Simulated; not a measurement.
# CuSn (Sorosite): how the settings move a relaxation

Question: which choices in the input matter for CuSn (Sorosite)?

Method: reference: DFT, r2SCAN, PAW with the program's default frozen-core files, scalar-relativistic.

## 1. The system as given

Symmetry: P6_3/mmc, No. 194, hexagonal system. Conventional cell: a = 4.190 Å, b = 4.190 Å, c = 5.086 Å, α = 90.00°, β = 90.00°, γ = 120.00°. Around Cu (site symmetry -3m) lie 2 Cu at 2.54 Å and 6 Sn at 2.73 Å. Sn (site symmetry -6m2) is surrounded by 6 Cu at 2.73 Å.

As a file:

```
Cu Sn
1.0
     4.19000    0.00000    0.00000
    -2.09500    3.62865    0.00000
     0.00000    0.00000    5.08600
Cu Sn
2 2
Direct
  0.00000 0.00000 0.00000
  0.00000 0.00000 0.50000
  0.33333 0.66667 0.25000
  0.66667 0.33333 0.75000
```

## 2. Baseline

The input, input.yaml:

```yaml
crystal:
  lattice:
    - [4.19, 0.0, 0.0]
    - [-2.095, 3.6286464419, 0.0]
    - [0.0, 0.0, 5.086]
  atoms:
    - { symbol: Cu, position: [0.0, 0.0, 0.0] }
    - { symbol: Cu, position: [0.0, 0.0, 0.5] }
    - { symbol: Sn, position: [0.3333333333, 0.6666666667, 0.25] }
    - { symbol: Sn, position: [0.6666666667, 0.3333333333, 0.75] }
kpoints:
  mp_grid: { grid: [10, 10, 7] }
scf:
  occupations: { method: fermi_dirac, width: 0.05 }
hamiltonian:
  xc: r2scan
  pseudopotentials: { kind: paw }
output:
  forces: true
  stress: true
relax:
  f_tol: 0.005
  max_steps: 50
  cell: {}
```

Run with:

```sh
dft run input.yaml --threads 1 --pin off --max-ram 3072MiB --backend cpu --events-out ev --progress --plain --runs-dir out
```

Excerpt of the output:

```text
[...]
Basis set: ecut = 500 eV, 1969 PW (Γ), exchange–correlation on 128×128×160 points (64 copies of the dense FFT grid, shifted against one another)
[...]
k-points: 56 of 700
[...]
SCF iter   1: F=—  HF=-25339.719003 eV  |F-HF|=—  |Δ(HF+E_count)|=         —  Δρ=2.67e-2  dr2=3.51e-1  dr2_τ=3.92e-3  ethr=1.77e-3  ⟨swp⟩=6.4  Hψ=8928  notcnv=0  defer=7
preconditioner: auto → LDOS  [metal: Δε(μ)=0.055 eV  Ē_g=16.035 eV  σ=0.050 eV  W_gap=0.26  n_scr=22 (ndim 8)  ℏωp=29.9 eV  f_vac=0.014  D(μ)=1.21/eV (n_scr^D=2)  β→1.0]
SCF iter   2: F=—  HF=-25339.990793 eV  |F-HF|=—  |Δ(HF+E_count)|=   2.72e-1  Δρ=5.95e-2  dr2=1.63e0  dr2_τ=7.31e-3  ethr=5.32e-4  ⟨swp⟩=3.0  Hψ=5064  notcnv=0  defer=95  recentre
[...]
relax step   1: F+E_penalty+E_count = -25339.68620388 eV  Δ(F+E_penalty+E_count) = +0.000e0 eV  max|allowed force component| = 8.095e-18 eV/Å  Δτ_max = 0.0000 Å  P = -3.173 GPa  Ω = 77.328 Å³  (7 SCF iters, dr2 threshold 1.00e-7 eV, accepted)
[...]
Basis set: ecut = 500 eV, 1873 PW (Γ), exchange–correlation on 128×128×160 points (64 copies of the dense FFT grid, shifted against one another)
[...]
relax step   2: F+E_penalty+E_count = -25339.71331948 eV  Δ(F+E_penalty+E_count) = -2.712e-2 eV  max|allowed force component| = 6.939e-18 eV/Å  Δτ_max = 0.0000 Å  P = +1.088 GPa  Ω = 73.533 Å³  energy of the carried Pulay correction = +8.707e-4 eV  (7 SCF iter
[...]
relax step   3: F+E_penalty+E_count = -25339.71739473 eV  Δ(F+E_penalty+E_count) = -4.075e-3 eV  max|allowed force component| = 1.070e-17 eV/Å  Δτ_max = 0.0000 Å  P = -0.087 GPa  Ω = 74.477 Å³  energy of the carried Pulay correction = +6.403e-4 eV  (7 SCF iter
[...]
relax step   4: F+E_penalty+E_count = -25339.71744679 eV  Δ(F+E_penalty+E_count) = -5.205e-5 eV  max|allowed force component| = 8.095e-18 eV/Å  Δτ_max = 0.0000 Å  P = -0.005 GPa  Ω = 74.410 Å³  energy of the carried Pulay correction = +6.544e-4 eV  (4 SCF iter
[...]
SCF iter   6: F=—  HF=-25339.716887 eV  |F-HF|=—  |Δ(HF+E_count)|=   5.94e-9  Δρ=1.54e-6  dr2=9.02e-10  dr2_τ=8.80e-12  ethr=4.97e-11  ⟨swp⟩=2.0  Hψ=2833  notcnv=0
SCF iter   7: F=-25339.716887 eV  HF=-25339.716887 eV  |F-HF|=3.64e-12  |Δ(HF+E_count)|=  1.56e-10  Δρ=1.14e-7  dr2=5.07e-12  dr2_τ=9.71e-14  ethr=1.00e-12  ⟨swp⟩=3.8  Hψ=9354  notcnv=0
[...]
relax step   5: F+E_penalty+E_count = -25339.71688738 eV  Δ(F+E_penalty+E_count) = +5.594e-4 eV  max|allowed force component| = 7.806e-18 eV/Å  Δτ_max = 0.0000 Å  P = -0.015 GPa  Ω = 74.410 Å³  stress off target by 1.99e-2 GPa  SCF on the basis re-selected at 
[...]
SCF converged after 7 iterations
Free energy (F): -25339.716887 eV
[...]
E sigma→0 (E₀):  -25339.711497 eV
[...]
Fermi energy:    13.254579 eV
[...]
  P = ⅓ Tr σ = -0.0154 GPa (-0.154 kbar)
--- Relaxed structure (4 steps of the walk, 4 accepted, 1 SCFs on fresh bases) ---
[...]
```

It took 57 s on 1 thread of Intel Xeon Platinum 8488C (Sapphire Rapids), shared host; peak memory 0.71 GiB.

## 3. Changed: occupations.width 0.15, dr2_threshold 1.0e-06

input.yaml: that of step 2 with these lines changed.

```diff
@@ -13,3 +13,4 @@
 scf:
-  occupations: { method: fermi_dirac, width: 0.05 }
+  occupations: { method: fermi_dirac, width: 0.15 }
+  convergence: { dr2_threshold: 1.0e-06 }
 hamiltonian:
```

Run with:

```sh
dft run input.yaml --threads 1 --pin off --max-ram 3072MiB --backend cpu --events-out ev --progress --plain --runs-dir out
```

The log of the run:

```text
Warning: scf.convergence.dr2_threshold = 1e-6 eV is looser than this run's default, which is 1e-7 eV or tighter. The error in the forces grows as the threshold's square root, so leave the key out unless less accurate forces are enough
Warning: relax.cell: scf.convergence.dr2_threshold = 1e-6 eV is looser than the 4e-10 eV advised for a relaxation that steers and ends on the stress (1e-10 eV for each atom of the cell: 4). What an SCF threshold leaves in a stress goes as its square root, and in the free energy as the threshold itself, and one threshold admits the most on a small cell: of the crystals measured, under no hybrid functional and no lock of the moments, on runs that ended without the residual-converged pass, on stresses that held no estimate of that error, the worst erred by over 100 MPa in a component at 1e-7 eV an atom and by under 5 at 1e-10. Set scf.convergence.dr2_threshold to 4e-10 eV or tighter. The threshold is an SCF's pass mark: one that does not reach it within its budget of iterations ends unconverged, or closes short of it on a stop that the run arms, and scf.convergence.dr2_threshold's page says what that costs each kind of run
band count auto-derived: 41 (N_el = 66.0; filled up to band 33; 40 by the electrons, moments and atoms)
Engine: dft
Pseudopotentials: kind: paw
Pseudopotential: Cu, paw, valence charge 19, recommended cutoff 500 eV (meta_gga)
Pseudopotential: Sn, paw, valence charge 14, recommended cutoff 500 eV (meta_gga)
Functional definition: r2SCAN
  parameter k0 = 0.174
  parameter k1 = 0.065
  parameter a1 = 4.9479
  exchange = r2scan_x(k0 = k0, k1 = k1, a1 = a1)
  correlation = r2scan_c
Crystal: 4 atoms, lattice volume = 77.328 Å³
Basis set: ecut = 500 eV, 1969 PW (Γ), exchange–correlation on 128×128×160 points (64 copies of the dense FFT grid, shifted against one another)
Bands: 41, of which v1, the nominal top of the filled ones, is band 33 counted from 1 (32 counted from 0)
Symmetry: 24 space group operations
Space group: P63/mmc (ITA 194), of the structure as read, at distance tolerance 4.3e-5 Å
k-points: 56 of 700
Non-local potential: Cu, projectors of the file, l = 0: 3, l = 1: 2, l = 2: 3, l = 3: 1
Non-local potential: Sn, projectors of the file, l = 0: 2, l = 1: 2, l = 2: 2, l = 3: 2
PAW form: soft (Blöchl's): semilocal exchange-correlation on the pseudo side does not see the compensation charge
PAW frozen core: Cu, regenerated for the run's functional (the file was generated under x = pbe(κ = 0.804, μ = 0.2195149727645171), c = pbe(β = 0.06672455060314922))
PAW frozen core: Sn, regenerated for the run's functional (the file was generated under x = pbe(κ = 0.804, μ = 0.2195149727645171), c = pbe(β = 0.06672455060314922))
PAW one-centre angular grid: Cu, 590 points (default); XC on 160 Gauss nodes
PAW one-centre angular grid: Sn, 590 points (default); XC on 249 of its mesh's 2787 points in the sphere
Initial density: superposition of atomic densities (neutral atoms: chi_scale 0, normalization atom), corrected by the library's trained network
Initial wavefunctions: pseudopotential atomic-orbital guess
Functional: x = r2scan, c = r2scan; τ floored in thin density (d = 2e-4 eV/Å³)
SCF iter   1: F=—  HF=-25339.761593 eV  |F-HF|=—  |Δ(HF+E_count)|=         —  Δρ=2.66e-2  dr2=3.46e-1  dr2_τ=3.92e-3  ethr=1.77e-3  ⟨swp⟩=7.3  Hψ=9322  notcnv=0  defer=13
preconditioner: auto → LDOS  [metal: Δε(μ)=0.055 eV  Ē_g=16.578 eV  σ=0.150 eV  W_gap=0.09  n_scr=22 (ndim 8)  ℏωp=29.9 eV  f_vac=0.014  D(μ)=1.30/eV (n_scr^D=8)  β→1.0]
SCF iter   2: F=—  HF=-25340.002785 eV  |F-HF|=—  |Δ(HF+E_count)|=   2.41e-1  Δρ=5.62e-2  dr2=1.44e0  dr2_τ=6.55e-3  ethr=5.25e-4  ⟨swp⟩=2.0  Hψ=4992  notcnv=0  defer=48  recentre
SCF iter   3: F=—  HF=-25339.739036 eV  |F-HF|=—  |Δ(HF+E_count)|=   2.64e-1  Δρ=9.81e-3  dr2=5.38e-2  dr2_τ=3.12e-4  ethr=5.25e-4  ⟨swp⟩=2.0  Hψ=4986  notcnv=0  defer=43
SCF iter   4: F=—  HF=-25339.729966 eV  |F-HF|=—  |Δ(HF+E_count)|=   9.07e-3  Δρ=9.01e-4  dr2=6.72e-4  dr2_τ=7.86e-6  ethr=8.16e-5  ⟨swp⟩=1.6  Hψ=2741  notcnv=0  defer=44
SCF iter   5: F=—  HF=-25339.729936 eV  |F-HF|=—  |Δ(HF+E_count)|=   3.00e-5  Δρ=2.17e-4  dr2=2.74e-5  dr2_τ=6.93e-7  ethr=1.02e-6  ⟨swp⟩=2.0  Hψ=2877  notcnv=0  defer=44
SCF iter   6: F=—  HF=-25339.729960 eV  |F-HF|=—  |Δ(HF+E_count)|=   2.41e-5  Δρ=5.26e-5  dr2=1.31e-6  dr2_τ=1.54e-8  ethr=4.15e-8  ⟨swp⟩=2.0  Hψ=3088  notcnv=0  defer=44
SCF iter   7: F=-25339.729960 eV  HF=-25339.729960 eV  |F-HF|=4.73e-10  |Δ(HF+E_count)|=   2.30e-7  Δρ=9.40e-6  dr2=4.76e-8  dr2_τ=6.41e-10  ethr=1.52e-9  ⟨swp⟩=4.0  Hψ=7074  notcnv=0
SCF 1 converged in 7 iterations: F = -25339.729960 eV  dr2 = 4.76e-8
relax step   1: F+E_penalty+E_count = -25339.72996048 eV  Δ(F+E_penalty+E_count) = +0.000e0 eV  max|allowed force component| = 9.396e-18 eV/Å  Δτ_max = 0.0000 Å  P = -3.076 GPa  Ω = 77.328 Å³  (7 SCF iters, accepted)
Crystal: 4 atoms, lattice volume = 73.602 Å³
Basis set: ecut = 500 eV, 1873 PW (Γ), exchange–correlation on 128×128×160 points (64 copies of the dense FFT grid, shifted against one another)
Initial density: handed on by an earlier stage of this run
Initial wavefunctions: those handed on with the density
iter 1 solved again at ethr=1.49e-4 eV; its pass at ethr=3.10e-3 eV (dr2=9.80e-2 eV) is discarded
SCF iter   1: F=—  HF=-25339.650800 eV  |F-HF|=—  |Δ(HF+E_count)|=         —  Δρ=1.43e-2  dr2=9.94e-2  dr2_τ=6.37e-2  ethr=1.49e-4  ⟨swp⟩=1.3  Hψ=10633  notcnv=0
preconditioner: auto → Kerker (q_TF=auto, 2.679 Å⁻¹)  [metal: Δε(μ)=0.050 eV  Ē_g=16.715 eV  σ=0.150 eV  W_gap=0.08  n_scr=22 (ndim 8)  ℏωp=30.6 eV  f_vac=0.008  D(μ)=1.28/eV (n_scr^D=8)]
SCF iter   2: F=—  HF=-25339.769220 eV  |F-HF|=—  |Δ(HF+E_count)|=   1.18e-1  Δρ=1.12e-2  dr2=4.50e-2  dr2_τ=6.58e-4  ethr=1.49e-4  ⟨swp⟩=2.0  Hψ=4513  notcnv=0
SCF iter   3: F=—  HF=-25339.755068 eV  |F-HF|=—  |Δ(HF+E_count)|=   1.42e-2  Δρ=1.64e-3  dr2=1.77e-3  dr2_τ=1.78e-5  ethr=6.82e-5  ⟨swp⟩=2.0  Hψ=3747  notcnv=0  defer=11
SCF iter   4: F=—  HF=-25339.755113 eV  |F-HF|=—  |Δ(HF+E_count)|=   4.47e-5  Δρ=7.00e-4  dr2=2.00e-4  dr2_τ=7.43e-6  ethr=2.68e-6  ⟨swp⟩=2.0  Hψ=2936  notcnv=0  defer=12
SCF iter   5: F=—  HF=-25339.755489 eV  |F-HF|=—  |Δ(HF+E_count)|=   3.76e-4  Δρ=1.01e-3  dr2=4.24e-4  dr2_τ=7.67e-7  ethr=3.03e-7  ⟨swp⟩=2.0  Hψ=4087  notcnv=0  defer=12
SCF iter   6: F=—  HF=-25339.755464 eV  |F-HF|=—  |Δ(HF+E_count)|=   2.43e-5  Δρ=1.21e-4  dr2=6.31e-6  dr2_τ=6.50e-8  ethr=3.03e-7  ⟨swp⟩=2.0  Hψ=2971  notcnv=0  defer=12
SCF iter   7: F=-25339.755467 eV  HF=-25339.755467 eV  |F-HF|=3.46e-10  |Δ(HF+E_count)|=   3.04e-6  Δρ=2.05e-5  dr2=3.34e-7  dr2_τ=7.15e-9  ethr=1.52e-9  ⟨swp⟩=5.0  Hψ=7519  notcnv=0
SCF 2 converged in 7 iterations: F = -25339.755467 eV  dr2 = 3.34e-7
relax step   2: F+E_penalty+E_count = -25339.75546737 eV  Δ(F+E_penalty+E_count) = -2.551e-2 eV  max|allowed force component| = 8.963e-18 eV/Å  Δτ_max = 0.0000 Å  P = +1.056 GPa  Ω = 73.602 Å³  energy of the carried Pulay correction = +8.580e-4 eV  (7 SCF iters, accepted)
Crystal: 4 atoms, lattice volume = 74.527 Å³
iter 1 solved again at ethr=1.16e-5 eV; its pass at ethr=3.10e-3 eV (dr2=7.62e-3 eV) is discarded
SCF iter   1: F=—  HF=-25339.750581 eV  |F-HF|=—  |Δ(HF+E_count)|=         —  Δρ=3.91e-3  dr2=7.77e-3  dr2_τ=5.34e-3  ethr=1.16e-5  ⟨swp⟩=1.1  Hψ=10491  notcnv=0
preconditioner: auto → LDOS  [metal: Δε(μ)=0.073 eV  Ē_g=16.692 eV  σ=0.150 eV  W_gap=0.12  n_scr=22 (ndim 8)  ℏωp=30.4 eV  f_vac=0.011  D(μ)=1.27/eV (n_scr^D=8)  β→1.0]
SCF iter   2: F=—  HF=-25339.765472 eV  |F-HF|=—  |Δ(HF+E_count)|=   1.49e-2  Δρ=8.48e-3  dr2=3.08e-2  dr2_τ=1.20e-4  ethr=1.16e-5  ⟨swp⟩=2.0  Hψ=4215  notcnv=0  recentre
SCF iter   3: F=—  HF=-25339.759436 eV  |F-HF|=—  |Δ(HF+E_count)|=   6.04e-3  Δρ=5.92e-4  dr2=2.55e-4  dr2_τ=2.73e-6  ethr=1.16e-5  ⟨swp⟩=2.0  Hψ=4260  notcnv=0
SCF iter   4: F=—  HF=-25339.759414 eV  |F-HF|=—  |Δ(HF+E_count)|=   2.20e-5  Δρ=1.30e-4  dr2=8.84e-6  dr2_τ=2.08e-7  ethr=3.87e-7  ⟨swp⟩=2.0  Hψ=3090  notcnv=0
SCF iter   5: F=—  HF=-25339.759425 eV  |F-HF|=—  |Δ(HF+E_count)|=   1.11e-5  Δρ=1.09e-4  dr2=4.84e-6  dr2_τ=1.46e-8  ethr=1.52e-9  ⟨swp⟩=5.0  Hψ=8716  notcnv=0
SCF iter   6: F=-25339.759425 eV  HF=-25339.759425 eV  |F-HF|=3.39e-7  |Δ(HF+E_count)|=   3.35e-8  Δρ=3.16e-5  dr2=4.28e-7  dr2_τ=9.12e-10  ethr=1.52e-9  ⟨swp⟩=2.6  Hψ=7625  notcnv=0
SCF 3 converged in 6 iterations: F = -25339.759425 eV  dr2 = 4.28e-7
relax step   3: F+E_penalty+E_count = -25339.75942459 eV  Δ(F+E_penalty+E_count) = -3.957e-3 eV  max|allowed force component| = 2.313e-18 eV/Å  Δτ_max = 0.0000 Å  P = -0.099 GPa  Ω = 74.527 Å³  energy of the carried Pulay correction = +6.319e-4 eV  (6 SCF iters, accepted)
Crystal: 4 atoms, lattice volume = 74.452 Å³
iter 1 solved again at ethr=8.62e-8 eV; its pass at ethr=3.10e-3 eV (dr2=5.69e-5 eV) is discarded
SCF iter   1: F=—  HF=-25339.759409 eV  |F-HF|=—  |Δ(HF+E_count)|=         —  Δρ=3.23e-4  dr2=4.71e-5  dr2_τ=5.72e-5  ethr=8.62e-8  ⟨swp⟩=2.0  Hψ=9967  notcnv=0
preconditioner: auto → LDOS  [metal: Δε(μ)=0.058 eV  Ē_g=16.683 eV  σ=0.150 eV  W_gap=0.10  n_scr=22 (ndim 8)  ℏωp=30.4 eV  f_vac=0.011  D(μ)=1.27/eV (n_scr^D=8)  β→1.0]
SCF iter   2: F=—  HF=-25339.759538 eV  |F-HF|=—  |Δ(HF+E_count)|=   1.29e-4  Δρ=6.71e-4  dr2=1.89e-4  dr2_τ=7.77e-7  ethr=7.14e-8  ⟨swp⟩=2.0  Hψ=4144  notcnv=0  recentre
SCF iter   3: F=—  HF=-25339.759498 eV  |F-HF|=—  |Δ(HF+E_count)|=   3.96e-5  Δρ=4.26e-5  dr2=1.26e-6  dr2_τ=1.66e-8  ethr=7.14e-8  ⟨swp⟩=2.0  Hψ=4141  notcnv=0
SCF iter   4: F=-25339.759498 eV  HF=-25339.759498 eV  |F-HF|=8.81e-8  |Δ(HF+E_count)|=   4.43e-8  Δρ=1.44e-5  dr2=1.03e-7  dr2_τ=2.08e-9  ethr=1.52e-9  ⟨swp⟩=4.0  Hψ=6968  notcnv=0
SCF 4 converged in 4 iterations: F = -25339.759498 eV  dr2 = 1.03e-7
relax step   4: F+E_penalty+E_count = -25339.75949841 eV  Δ(F+E_penalty+E_count) = -7.382e-5 eV  max|allowed force component| = 5.493e-18 eV/Å  Δτ_max = 0.0000 Å  P = -0.008 GPa  Ω = 74.452 Å³  energy of the carried Pulay correction = +6.475e-4 eV  (4 SCF iters, accepted)
Initial wavefunctions: pseudopotential atomic-orbital guess (no wavefunctions were taken with the density)
iter 1 solved again at ethr=5.13e-8 eV; its pass at ethr=3.10e-3 eV (dr2=3.39e-5 eV) is discarded
SCF iter   1: F=—  HF=-25339.758943 eV  |F-HF|=—  |Δ(HF+E_count)|=         —  Δρ=4.27e-5  dr2=4.52e-7  dr2_τ=6.26e-7  ethr=5.13e-8  ⟨swp⟩=3.9  Hψ=15434  notcnv=0
preconditioner: auto → LDOS  [metal: Δε(μ)=0.058 eV  Ē_g=16.684 eV  σ=0.150 eV  W_gap=0.10  n_scr=22 (ndim 8)  ℏωp=30.4 eV  f_vac=0.011  D(μ)=1.27/eV (n_scr^D=8)  β→1.0]
SCF iter   2: F=—  HF=-25339.758946 eV  |F-HF|=—  |Δ(HF+E_count)|=   2.49e-6  Δρ=1.21e-4  dr2=7.17e-6  dr2_τ=3.15e-8  ethr=6.85e-10  ⟨swp⟩=2.1  Hψ=4195  notcnv=0
SCF iter   3: F=—  HF=-25339.758945 eV  |F-HF|=—  |Δ(HF+E_count)|=   7.19e-7  Δρ=9.86e-5  dr2=4.02e-6  dr2_τ=2.03e-8  ethr=6.85e-10  ⟨swp⟩=3.0  Hψ=4438  notcnv=0
SCF iter   4: F=-25339.758943 eV  HF=-25339.758944 eV  |F-HF|=5.67e-7  |Δ(HF+E_count)|=   7.43e-7  Δρ=3.45e-5  dr2=5.06e-7  dr2_τ=9.66e-9  ethr=6.85e-10  ⟨swp⟩=2.2  Hψ=8516  notcnv=0
SCF 5 converged in 4 iterations: F = -25339.758943 eV  dr2 = 5.06e-7
relax step   5: F+E_penalty+E_count = -25339.75894349 eV  Δ(F+E_penalty+E_count) = +5.549e-4 eV  max|allowed force component| = 4.915e-18 eV/Å  Δτ_max = 0.0000 Å  P = -0.018 GPa  Ω = 74.452 Å³  stress off target by 3.02e-2 GPa  SCF on the basis re-selected at this cell (its energy is not comparable with the rows above)  (4 SCF iters)
basis re-selected at this cell: Δ(F+E_penalty+E_count) = +5.549e-4 eV, ΔP = -0.009 GPa vs the last step (what re-selecting the basis moved, of the pressure what is left beyond the Pulay correction that the steps carried, after the strain that the cell walked since its last selection, with what the two solves' SCF thresholds leave and, on support functions, any second-order correction that the steps lacked; it is no measure of the basis error at this ecutwfc). This SCF's stress stands 3.02e-2 GPa from its target on what of the cell is left free (relax.cell.stress_tol is 5.00e-2 GPa) and its largest allowed force component is 4.92e-18 eV/Å (relax.f_tol is 5.00e-3 eV/Å): within both
SCF converged after 4 iterations
Free energy (F): -25339.758943 eV
Harris-Foulkes:  -25339.758944 eV  (|F-HF|=5.67e-7)
Internal energy: -25339.664508 eV  (E = F + TS)
E sigma→0 (E₀):  -25339.711726 eV
Entropy (-TS):   -0.094436 eV (-23.609 meV/atom)
Fermi energy:    13.269781 eV
--- Per-component energies (eV) ---
  E_band       = -1033.691415
  E_kinetic    = 973.747042
  E_local      = -11657.684642  (includes V_loc(G=0)·N_el)
  E_nonlocal   = 724.780732
  E_hartree    = 5533.486985
  E_xc         = -916.723820
  E_vxc        = -458.824694  (∫ρ·V_xc dr)
  E_paw        = -11677.439824  (= ΣΔE_a)
  E_vpaw       = -1714.111037  (= ΣTr[D̂ρ^β])
  E_aug_tail   = 0.000298  (compensation charges beyond the density's cutoff)
  E_vtau       = 31.521251  (kinetic-family band-sum trace: ∫τ·v_τ [+ j·A + Jᵃ·Aᵃ] dr)
  E_ewald      = -8320.699703
  E_core_change = 0.868424  (= ΣΔE_core)
  E_smearing   = -0.094436  (= −TS)
  E_closure    = 0.000000  (closes the sum)
  Σ components = -25339.758943   (vs F -25339.758943, Δ=0.00e0)
--- Forces (eV/Å), atoms counted from 1 ---
  atom   1  Cu     0.00000000    -0.00000000     0.00000000
  atom   2  Cu     0.00000000     0.00000000    -0.00000000
  atom   3  Sn    -0.00000000    -0.00000000     0.00000000
  atom   4  Sn     0.00000000     0.00000000    -0.00000000
  max |Σ_I F_I| component: 1.05e-30 eV/Å
--- Stress (GPa, compression-positive) ---
       -0.011514      -0.000000      -0.000000
       -0.000000      -0.011514       0.000000
       -0.000000       0.000000      -0.030176
  P = ⅓ Tr σ = -0.0177 GPa (-0.177 kbar)
--- Relaxed structure (4 steps of the walk, 4 accepted, 1 SCFs on fresh bases) ---
  F+E_penalty+E_count = -25339.75894349 eV   max|allowed force component| = 4.915e-18 eV/Å   (the final SCF, on the basis selected at the relaxed cell)
  cell:  # Å, volume = 74.4524 Å³
    - [4.14116503786928, -1.07333962842838e-33, -7.576515024200329e-34]
    - [-2.07058251893464, 3.5863541240587433, -1.7454504217991665e-18]
    - [-9.19669580259033e-34, -2.4464661926872996e-18, 5.013063100870816]
  atoms:
    - { symbol: Cu, position: [3.029678406577686e-35, 1.9585490695567746e-34, -1.075494896937943e-36] }
    - { symbol: Cu, position: [-2.407412430484045e-35, 1.4444474582904269e-34, 0.5] }
    - { symbol: Sn, position: [0.3333333333333333, 0.6666666666666667, 0.25] }
    - { symbol: Sn, position: [0.6666666666666667, 0.3333333333333333, 0.75] }
```

It took 55 s on 1 thread of Intel Xeon Platinum 8488C (Sapphire Rapids), shared host; peak memory 0.71 GiB.

Changing the smearing and convergence setting hardly moves the energy: -0.1 meV/atom. Cost: 28 SCF cycles against 32.

## 4. Side by side

```csv
run,ending,energy change,pressure (GPa),gap (eV),force (eV/Å),cycles,time
reference,converged,0,0.0,0.00,0.00,32,57 s
"1: occupations.width 0.15, dr2_threshold 1.0e-06",converged,-0.1 meV/atom (σ→0),0.0,0.00,0.00,28,55 s
```

Changing the smearing and convergence setting hardly moves the energy: -0.1 meV/atom. Cost: 28 SCF cycles against 32.
